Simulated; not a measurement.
# BGeO+ (triplet): one geometry, many settings, part 2 of 2

Gaussian basis; the settings change from run to run. Earlier steps stand in the parts before.

## Step 6: BCCD on UHF/6-31G

File in.yaml:

```yaml
crystal:
  periodic: [false, false, false]
  atoms:
    - {symbol: Ge, position_ang: [0.000000, 0.000000, 1.719100]}
    - {symbol: B, position_ang: [0.000000, 0.000000, -0.255500]}
    - {symbol: O, position_ang: [0.000000, 0.000000, -1.463600]}
basis:
  gaussian: {orbitals: 6-31G}
total_charge: 1
magnetization: {spin_polarized: true, initial_magnetization: 2}
correlation: {method: bccd, electrons: outside_noble_gas, diis_vectors: 1}
```

Started as:

```sh
dft run in.yaml --threads 1 --pin off --events-out ev --progress --plain --max-ram 2393MiB
```

The log of the run:

```text
Functional definition: HF
  name "HF"
  cite "Fock, Z. Phys. 61, 126 (1930) doi:10.1007/BF01340294"
  parent pbe
  exchange = exact_x
  correlation = 0
451 factors; integrals over basis functions are off by at most 3.6e-4 eV
mean field evaluation 1: about -59147.8356 eV, gradient 5.2e1 eV
mean field evaluation 2: about -59147.8520 eV, gradient 5.2e1 eV
mean field evaluation 4: about -59160.7341 eV, gradient 1.2e1 eV
mean field evaluation 8: about -59162.5672 eV, gradient 4.0e-1 eV
mean field evaluation 16: about -59162.6086 eV, gradient 2.7e-3 eV
mean field evaluation 32: about -59162.5885 eV, gradient 2.1e-1 eV
mean field evaluation 64: about -59161.2519 eV, gradient 3.4e-1 eV
mean field evaluation 96: about -59161.7368 eV, gradient 1.9e0 eV
mean field evaluation 128: about -59158.9666 eV, gradient 7.4e0 eV
mean field evaluation 160: about -59158.6940 eV, gradient 2.8e0 eV
mean field evaluation 192: about -59161.4248 eV, gradient 7.4e-1 eV
mean field evaluation 224: about -59161.4362 eV, gradient 5.4e-2 eV
mean field evaluation 256: about -59156.6903 eV, gradient 1.0e-1 eV
mean field evaluation 288: about -59157.1690 eV, gradient 7.5e0 eV
mean field evaluation 320: about -59156.3804 eV, gradient 4.6e0 eV
mean field evaluation 352: about -59158.1100 eV, gradient 2.9e-4 eV
mean field evaluation 384: about -59162.4774 eV, gradient 2.2e0 eV
mean field evaluation 416: about -59158.2823 eV, gradient 3.8e0 eV
mean field evaluation 448: about -59161.4332 eV, gradient 2.0e-1 eV
mean field evaluation 480: about -59161.2518 eV, gradient 1.4e-2 eV
mean field evaluation 512: about -59161.8699 eV, gradient 2.7e0 eV
mean field evaluation 544: about -59159.0898 eV, gradient 8.3e-3 eV
mean field evaluation 576: about -59158.8211 eV, gradient 8.0e-4 eV
mean field evaluation 608: about -59158.1100 eV, gradient 4.4e-4 eV
mean field evaluation 640: about -59156.6903 eV, gradient 1.5e-2 eV
mean field evaluation 672: about -59154.9196 eV, gradient 1.5e1 eV
mean field evaluation 704: about -59156.9844 eV, gradient 5.0e0 eV
mean field evaluation 736: about -59153.9471 eV, gradient 2.5e0 eV
mean field evaluation 768: about -59156.0741 eV, gradient 3.5e-4 eV
mean field evaluation 800: about -59162.5415 eV, gradient 4.0e-1 eV
mean field evaluation 832: about -59161.3209 eV, gradient 1.7e0 eV
mean field evaluation 864: about -59158.9851 eV, gradient 2.9e0 eV
mean field evaluation 896: about -59158.8205 eV, gradient 1.7e-1 eV
mean field evaluation 928: about -59159.0896 eV, gradient 3.6e-2 eV
mean field -59162.60861976 eV, -2174.1857649196 hartree, gradient 2.8e-6 eV, S^2 2.125102; 14 other end points of the search recorded, 0 dependent functions left out
determinant -59162.60861976 eV, -2174.1857649196 hartree, with singles and doubles -59168.56857842 eV, -2174.4047893605 hartree
determinant -59161.43633860 eV, -2174.1426843818 hartree, with singles and doubles -59166.18952382 eV, -2174.3173607169 hartree
determinant -59161.25179055 eV, -2174.1359023660 hartree, with singles and doubles -59165.95282761 eV, -2174.3086622914 hartree
determinant -59159.08977590 eV, -2174.0564497929 hartree, with singles and doubles -59163.95202651 eV, -2174.2351342073 hartree
16 core orbitals not correlated: weight in the atoms' cores, before any rotation towards them, 0.999 or more for the frozen orbitals, at most 0.000 for the correlated occupied ones
reference -59162.60861976 eV, -2174.1857649196 hartree; 7, 5 occupied and 24, 26 virtual orbitals, 451 factors
second order -5.69286240 eV of doubles, -0.00000000 eV of singles
cycle   1  -5.88044872 eV  change    1.0e-2 eV  update   3.4e-2
cycle   2  -5.91241945 eV  change   -3.2e-2 eV  update   1.4e-2
cycle   3  -5.91503886 eV  change   -2.6e-3 eV  update   8.5e-3
cycle   4  -5.91049768 eV  change    4.5e-3 eV  update   6.3e-3
cycle   5  -5.91427640 eV  change   -3.8e-3 eV  update   4.6e-3
cycle   6  -5.90974539 eV  change    4.5e-3 eV  update   3.2e-3
cycle   7  -5.91137636 eV  change   -1.6e-3 eV  update   2.5e-3
cycle   8  -5.90990024 eV  change    1.5e-3 eV  update   1.9e-3
cycle   9  -5.91126531 eV  change   -1.4e-3 eV  update   1.5e-3
cycle  10  -5.90951910 eV  change    1.7e-3 eV  update   1.0e-3
cycle  11  -5.91017024 eV  change   -6.5e-4 eV  update   8.3e-4
cycle  12  -5.90967989 eV  change    4.9e-4 eV  update   6.3e-4
cycle  13  -5.91010887 eV  change   -4.3e-4 eV  update   5.0e-4
cycle  14  -5.90948449 eV  change    6.2e-4 eV  update   3.5e-4
cycle  15  -5.90971892 eV  change   -2.3e-4 eV  update   2.9e-4
cycle  16  -5.90955624 eV  change    1.6e-4 eV  update   2.1e-4
cycle  17  -5.90969445 eV  change   -1.4e-4 eV  update   1.7e-4
cycle  18  -5.90947648 eV  change    2.2e-4 eV  update   1.2e-4
cycle  19  -5.90955787 eV  change   -8.1e-5 eV  update   9.8e-5
cycle  20  -5.90950473 eV  change    5.3e-5 eV  update   7.2e-5
cycle  21  -5.90955012 eV  change   -4.5e-5 eV  update   5.8e-5
cycle  22  -5.90947491 eV  change    7.5e-5 eV  update   4.0e-5
cycle  23  -5.90950257 eV  change   -2.8e-5 eV  update   3.3e-5
cycle  24  -5.90948571 eV  change    1.7e-5 eV  update   2.4e-5
cycle  25  -5.90950017 eV  change   -1.4e-5 eV  update   1.9e-5
cycle  26  -5.90947539 eV  change    2.5e-5 eV  update   1.3e-5
cycle  27  -5.90948437 eV  change   -9.0e-6 eV  update   1.1e-5
cycle  28  -5.90947894 eV  change    5.4e-6 eV  update   7.7e-6
cycle  29  -5.90948422 eV  change   -5.3e-6 eV  update   6.2e-6
cycle  30  -5.90947568 eV  change    8.5e-6 eV  update   4.1e-6
WARN: the results are in doubt because among natural orbitals full CI differs from the method by -0.209 eV
Total energy: -59168.51809543 eV, -2174.4029341452 hartree
In doubt: among natural orbitals full CI differs from the method by -0.209 eV
```

Run time: 12 s. Hardware: 1 thread of Arm Neoverse V1, shared host.

From the report: ⟨S²⟩ of the determinant 2.125 (pure triplet: 2.00); correlation -5.9095 eV; largest double amplitude 0.08. The program marks this result as in doubt; its last lines say why.

## Step 7: CISD/STO-3G

File in.yaml:

```yaml
crystal:
  periodic: [false, false, false]
  atoms:
    - {symbol: Ge, position_ang: [0.000000, 0.000000, 1.719100]}
    - {symbol: B, position_ang: [0.000000, 0.000000, -0.255500]}
    - {symbol: O, position_ang: [0.000000, 0.000000, -1.463600]}
basis:
  gaussian: {orbitals: STO-3G, fitting: {mean_field: def2-universal-jkfit}}
total_charge: 1
magnetization: {spin_polarized: false, initial_magnetization: 2}
correlation: {active_space: {ras: {orbitals: [5, 2, 5], electrons: 12, max_holes: 2, max_particles: 2}, fixed_orbitals: true}}
scf: {lower_state_search: off}
output: {forces: true}
```

Same command.

The log of the run:

```text
Functional definition: HF
  name "HF"
  cite "Fock, Z. Phys. 61, 126 (1930) doi:10.1007/BF01340294"
  parent pbe
  exchange = exact_x
  correlation = 0
these checks for a lower state are left out or cut short: starts, cluster_reference, orbital_swaps, neighbouring_geometries, increment
418 factors; integrals over basis functions are off by at most 1.6e-2 eV
mean field evaluation 1: about -58484.5781 eV, gradient 4.6e1 eV
mean field evaluation 2: about -58425.8055 eV, gradient 1.2e2 eV
mean field evaluation 4: about -58496.4053 eV, gradient 4.2e0 eV
mean field evaluation 8: about -58496.4760 eV, gradient 2.2e-6 eV
mean field -58496.47604282 eV, -2149.7058442380 hartree, gradient 2.2e-6 eV, S^2 2.000000; 0 other end points of the search recorded, 0 dependent functions left out
reference -58496.47604282 eV, -2149.7058442380 hartree; 23, 21 occupied and 5, 7 virtual orbitals, 418 factors
state -58500.04197446 eV, -2149.8368898087 hartree
the calculation of the forces begins
Total energy: -58500.04197446 eV, -2149.8368898087 hartree
Atom 0 at     0.000000     0.000000     1.719100 Å, force    -0.000000    -0.000000    -0.789702 eV/Å
Atom 1 at     0.000000     0.000000    -0.255500 Å, force     0.000000     0.000000     1.687336 eV/Å
Atom 2 at     0.000000     0.000000    -1.463600 Å, force    -0.000000    -0.000000    -0.897634 eV/Å
Dipole moment:     0.000000     0.000000     0.735168 e Å
Checks for a lower state left out: starts, cluster_reference, orbital_swaps, neighbouring_geometries, increment
```

Wall time 0.9 s (1 thread of Arm Neoverse V1, shared host).

From the report: 1,542 determinants.

## Step 8: BCCD on UHF/cc-pVDZ

File in.yaml:

```yaml
crystal:
  periodic: [false, false, false]
  atoms:
    - {symbol: Ge, position_ang: [0.000000, 0.000000, 1.719100]}
    - {symbol: B, position_ang: [0.000000, 0.000000, -0.255500]}
    - {symbol: O, position_ang: [0.000000, 0.000000, -1.463600]}
basis:
  gaussian: {orbitals: cc-pVDZ}
total_charge: 1
magnetization: {spin_polarized: true, initial_magnetization: 2}
correlation: {method: bccd, electrons: outside_noble_gas}
```

Same command.

The log of the run:

```text
Functional definition: HF
  name "HF"
  cite "Fock, Z. Phys. 61, 126 (1930) doi:10.1007/BF01340294"
  parent pbe
  exchange = exact_x
  correlation = 0
589 factors; integrals over basis functions are off by at most 9.3e-4 eV
mean field evaluation 1: about -59157.2069 eV, gradient 5.3e1 eV
mean field evaluation 2: about -59157.2922 eV, gradient 5.3e1 eV
mean field evaluation 4: about -59170.0538 eV, gradient 1.3e1 eV
mean field evaluation 8: about -59172.1237 eV, gradient 7.2e-1 eV
mean field evaluation 16: about -59172.1866 eV, gradient 9.1e-3 eV
mean field evaluation 32: about -59172.1715 eV, gradient 2.7e-1 eV
mean field evaluation 64: about -59171.4441 eV, gradient 3.3e-1 eV
mean field evaluation 96: about -59171.4485 eV, gradient 3.9e-1 eV
mean field evaluation 128: about -59171.3511 eV, gradient 1.5e0 eV
mean field evaluation 160: about -59172.1832 eV, gradient 2.1e-1 eV
mean field evaluation 192: about -59171.2780 eV, gradient 4.1e-1 eV
mean field evaluation 224: about -59171.2794 eV, gradient 2.0e-3 eV
mean field evaluation 256: about -59162.7637 eV, gradient 1.2e1 eV
mean field evaluation 288: about -59171.5615 eV, gradient 3.0e0 eV
mean field evaluation 320: about -59162.5519 eV, gradient 2.8e1 eV
mean field evaluation 352: about -59166.5271 eV, gradient 1.9e0 eV
mean field evaluation 384: about -59171.2443 eV, gradient 3.1e0 eV
mean field evaluation 416: about -59166.0263 eV, gradient 4.7e-3 eV
mean field evaluation 448: about -59166.4615 eV, gradient 1.3e-1 eV
mean field evaluation 480: about -59169.7506 eV, gradient 1.3e0 eV
mean field evaluation 512: about -59166.8783 eV, gradient 1.7e1 eV
mean field evaluation 544: about -59172.1864 eV, gradient 3.0e-2 eV
mean field evaluation 576: about -59164.6976 eV, gradient 7.4e-2 eV
mean field evaluation 608: about -59164.7738 eV, gradient 2.6e0 eV
mean field evaluation 640: about -59170.8175 eV, gradient 1.2e1 eV
mean field evaluation 672: about -59171.2556 eV, gradient 6.2e-1 eV
mean field evaluation 704: about -59171.2794 eV, gradient 9.3e-4 eV
mean field evaluation 736: about -59169.1614 eV, gradient 6.6e-2 eV
mean field evaluation 768: about -59169.1615 eV, gradient 3.2e-3 eV
mean field evaluation 800: about -59168.9309 eV, gradient 8.4e-3 eV
mean field evaluation 832: about -59168.0412 eV, gradient 5.1e-2 eV
mean field evaluation 864: about -59168.0413 eV, gradient 4.4e-2 eV
mean field evaluation 896: about -59165.5071 eV, gradient 1.3e1 eV
mean field evaluation 928: about -59163.9439 eV, gradient 4.0e0 eV
mean field evaluation 960: about -59166.0322 eV, gradient 2.8e-2 eV
mean field evaluation 992: about -59163.6940 eV, gradient 1.9e1 eV
mean field evaluation 1024: about -59172.1866 eV, gradient 7.0e-3 eV
mean field evaluation 1056: about -59170.6045 eV, gradient 1.2e1 eV
mean field evaluation 1088: about -59171.2785 eV, gradient 3.3e-1 eV
mean field evaluation 1120: about -59168.6036 eV, gradient 6.6e-2 eV
mean field evaluation 1152: about -59167.8155 eV, gradient 1.6e0 eV
mean field evaluation 1184: about -59168.9309 eV, gradient 3.9e-2 eV
mean field evaluation 1216: about -59169.1615 eV, gradient 8.9e-3 eV
mean field evaluation 1248: about -59169.5921 eV, gradient 2.1e0 eV
mean field evaluation 1280: about -59170.0116 eV, gradient 2.6e0 eV
mean field evaluation 1312: about -59169.6539 eV, gradient 2.0e0 eV
mean field evaluation 1344: about -59168.9309 eV, gradient 1.2e-3 eV
mean field -59172.18663172 eV, -2174.5377503669 hartree, gradient 2.8e-6 eV, S^2 2.063417; 17 other end points of the search recorded, 0 dependent functions left out
determinant -59172.18663172 eV, -2174.5377503669 hartree, with singles and doubles -59180.61450125 eV, -2174.8474688595 hartree
determinant -59171.44983088 eV, -2174.5106734358 hartree, with singles and doubles -59178.83707491 eV, -2174.7821496463 hartree
determinant -59171.33191013 eV, -2174.5063399280 hartree, with singles and doubles -59178.73267807 eV, -2174.7783131332 hartree
determinant -59171.27936724 eV, -2174.5044090125 hartree, with singles and doubles -59178.64644605 eV, -2174.7751441650 hartree
determinant -59169.16148971 eV, -2174.4265784487 hartree, with singles and doubles -59176.43211068 eV, -2174.6937688411 hartree
determinant -59168.93089821 eV, -2174.4181043673 hartree, with singles and doubles -59176.35130774 eV, -2174.6907993880 hartree
16 core orbitals not correlated: weight in the atoms' cores, before any rotation towards them, 1.000 or more for the frozen orbitals, at most 0.000 for the correlated occupied ones
reference -59172.18663172 eV, -2174.5377503669 hartree; 7, 5 occupied and 32, 34 virtual orbitals, 589 factors
second order -8.06035317 eV of doubles, -0.00000000 eV of singles
cycle   1  -8.35734559 eV  change    7.1e-2 eV  update   3.2e-2
cycle   2  -8.37521054 eV  change   -1.8e-2 eV  update   1.4e-2
cycle   3  -8.38805357 eV  change   -1.3e-2 eV  update   7.5e-3
cycle   4  -8.37713524 eV  change    1.1e-2 eV  update   4.5e-3
cycle   5  -8.37702197 eV  change    1.1e-4 eV  update   2.7e-3
cycle   6  -8.37820823 eV  change   -1.2e-3 eV  update   1.2e-3
cycle   7  -8.37773157 eV  change    4.8e-4 eV  update   5.1e-4
cycle   8  -8.37763026 eV  change    1.0e-4 eV  update   1.9e-4
cycle   9  -8.37763052 eV  change   -2.6e-7 eV  update   9.7e-5
cycle  10  -8.37760472 eV  change    2.6e-5 eV  update   4.2e-5
cycle  11  -8.37757679 eV  change    2.8e-5 eV  update   1.9e-5
cycle  12  -8.37758245 eV  change   -5.7e-6 eV  update   1.1e-5
WARN: the results are in doubt because among natural orbitals full CI differs from the method by -0.182 eV
Total energy: -59180.56421417 eV, -2174.8456208435 hartree
In doubt: among natural orbitals full CI differs from the method by -0.182 eV
```

It took 26 s on 1 thread of Arm Neoverse V1, shared host.

From the report: ⟨S²⟩ of the determinant 2.063 (pure triplet: 2.00); correlation -8.3776 eV; largest double amplitude 0.06. The program marks this result as in doubt; its last lines say why.

## Step 9: CISD/cc-pVDZ

File in.yaml:

```yaml
crystal:
  periodic: [false, false, false]
  atoms:
    - {symbol: Ge, position_ang: [0.000000, 0.000000, 1.719100]}
    - {symbol: B, position_ang: [0.000000, 0.000000, -0.255500]}
    - {symbol: O, position_ang: [0.000000, 0.000000, -1.463600]}
basis:
  gaussian: {orbitals: cc-pVDZ, fitting: {mean_field: def2-universal-jkfit}}
total_charge: 1
magnetization: {spin_polarized: false, initial_magnetization: 2}
correlation: {active_space: {ras: {orbitals: [5, 2, 32], electrons: 12, max_holes: 2, max_particles: 2}, fixed_orbitals: true}}
accuracy: high
output: {forces: true}
```

Same command.

The log of the run:

```text
Functional definition: HF
  name "HF"
  cite "Fock, Z. Phys. 61, 126 (1930) doi:10.1007/BF01340294"
  parent pbe
  exchange = exact_x
  correlation = 0
418 factors; integrals over basis functions are off by at most 8.9e-2 eV
mean field evaluation 1: about -59157.1376 eV, gradient 7.1e1 eV
mean field evaluation 2: about -59049.7711 eV, gradient 1.5e2 eV
mean field evaluation 4: about -59171.6133 eV, gradient 1.1e1 eV
mean field evaluation 8: about -59172.0711 eV, gradient 1.7e-3 eV
mean field evaluation 16: about -59166.3943 eV, gradient 3.4e1 eV
mean field evaluation 32: about -59171.1104 eV, gradient 8.3e-9 eV
mean field evaluation 64: about -59168.3256 eV, gradient 6.2e0 eV
mean field evaluation 96: about -59171.3992 eV, gradient 1.3e1 eV
mean field -59172.07112262 eV, -2174.5335054858 hartree, gradient 9.3e-8 eV, S^2 2.000000; 9 other end points of the search recorded, 0 dependent functions left out
reference -59172.07112262 eV, -2174.5335054858 hartree; 23, 21 occupied and 32, 34 virtual orbitals, 418 factors
state -59179.85917076 eV, -2174.8197109760 hartree
the calculation of the forces begins
Total energy: -59179.85917076 eV, -2174.8197109760 hartree
Atom 0 at     0.000000     0.000000     1.719100 Å, force    -0.000000     0.000000     1.405530 eV/Å
Atom 1 at     0.000000     0.000000    -0.255500 Å, force     0.000000     0.000000    -2.479465 eV/Å
Atom 2 at     0.000000     0.000000    -1.463600 Å, force    -0.000000    -0.000000     1.073935 eV/Å
Dipole moment:     0.000000    -0.000000     0.964116 e Å
```

Run time: 10 s. Hardware: 1 thread of Arm Neoverse V1, shared host.

From the report: 58,542 determinants.

## Step 10: CASSCF(2,5)/cc-pVDZ

File in.yaml:

```yaml
crystal:
  periodic: [false, false, false]
  atoms:
    - {symbol: Ge, position_ang: [0.000000, 0.000000, 1.719100]}
    - {symbol: B, position_ang: [0.000000, 0.000000, -0.255500]}
    - {symbol: O, position_ang: [0.000000, 0.000000, -1.463600]}
basis:
  gaussian: {orbitals: cc-pVDZ}
total_charge: 1
magnetization: {spin_polarized: false, initial_magnetization: 2}
correlation: {active_space: {window: {electrons: 2, orbitals: 5}, states: [{multiplicity: 3, weights: [1, 1]}], root: 0}}
```

Same command.

The log of the run:

```text
Functional definition: HF
  name "HF"
  cite "Fock, Z. Phys. 61, 126 (1930) doi:10.1007/BF01340294"
  parent pbe
  exchange = exact_x
  correlation = 0
988 factors; integrals over basis functions are off by at most 1.9e-7 eV
mean field evaluation 1: about -59157.1359 eV, gradient 7.1e1 eV
mean field evaluation 2: about -59157.2245 eV, gradient 7.1e1 eV
mean field evaluation 4: about -59167.7428 eV, gradient 3.4e1 eV
mean field evaluation 8: about -59172.0541 eV, gradient 1.8e0 eV
mean field evaluation 16: about -59157.1359 eV, gradient 7.1e1 eV
mean field evaluation 32: about -59171.1104 eV, gradient 4.3e0 eV
mean field evaluation 64: about -59171.1131 eV, gradient 2.7e-3 eV
mean field evaluation 96: about -59169.1340 eV, gradient 7.8e0 eV
mean field evaluation 128: about -59163.6450 eV, gradient 3.3e1 eV
mean field evaluation 160: about -59165.1195 eV, gradient 1.1e1 eV
mean field evaluation 192: about -59171.2812 eV, gradient 1.2e-1 eV
mean field -59172.07406709 eV, -2174.5336136934 hartree, gradient 6.5e-6 eV, S^2 2.000000; 10 other end points of the search recorded, 0 dependent functions left out
reference -59172.07406709 eV, -2174.5336136934 hartree; 23, 21 occupied and 32, 34 virtual orbitals, 988 factors
state -59172.16299532 eV, -2174.5368817456 hartree
state -59172.05356254 eV, -2174.5328601647 hartree
Total energy: -59172.16299532 eV, -2174.5368817456 hartree
```

Wall time 17 s (1 thread of Arm Neoverse V1, shared host).

From the report: 25 determinants; active occupations (of the averaged states) 1.00, 0.50, 0.50, 0.00, 0.00.

## Step 11: The runs in one table

 † marks a result that the program doubts.

| level | correlated | functions | energy (eV) | time |
| --- | --- | --- | --- | --- |
| BCCD/cc-pVDZ (beside a point charge, on r2SCAN orbitals) | valence | 55 | -59177.5834 | 17 s |
| MRCISD+Q(2,3)/STO-3G (mean of several states) | valence | 28 | -58500.9371 | 0.81 s |
| CCSD(T) on ROHF/cc-pVDZ | valence | 55 | -59181.4631 | 28 s |
| CCSD on UHF/cc-pVDZ † | outside noble gas | 55 | -59180.6244 | 26 s |
| BCCD on UHF/6-31G † | outside noble gas | 47 | -59168.5181 | 12 s |
| CISD/STO-3G | outside noble gas | 28 | -58500.0420 | 0.9 s |
| BCCD on UHF/cc-pVDZ † | outside noble gas | 55 | -59180.5642 | 26 s |
| CISD/cc-pVDZ | outside noble gas | 55 | -59179.8592 | 10 s |
| CASSCF(2,5)/cc-pVDZ (lowest root of an average) |  | 55 | -59172.1630 | 17 s |

## Step 12: Outcome

What follows sums up all 2 parts.

```
quantity                                                  value
    runs                                                      9
quickest  MRCISD+Q(2,3)/STO-3G (mean of several states), 0.81 s
 slowest                          CCSD(T) on ROHF/cc-pVDZ, 28 s
```

What this shows: Total energies in different bases, with other cores or another treatment of relativity can't be set against each other. CCSD(T) on ROHF/cc-pVDZ took 34 times as long as MRCISD+Q(2,3)/STO-3G (mean of several states); the jobs differ in more than the method.
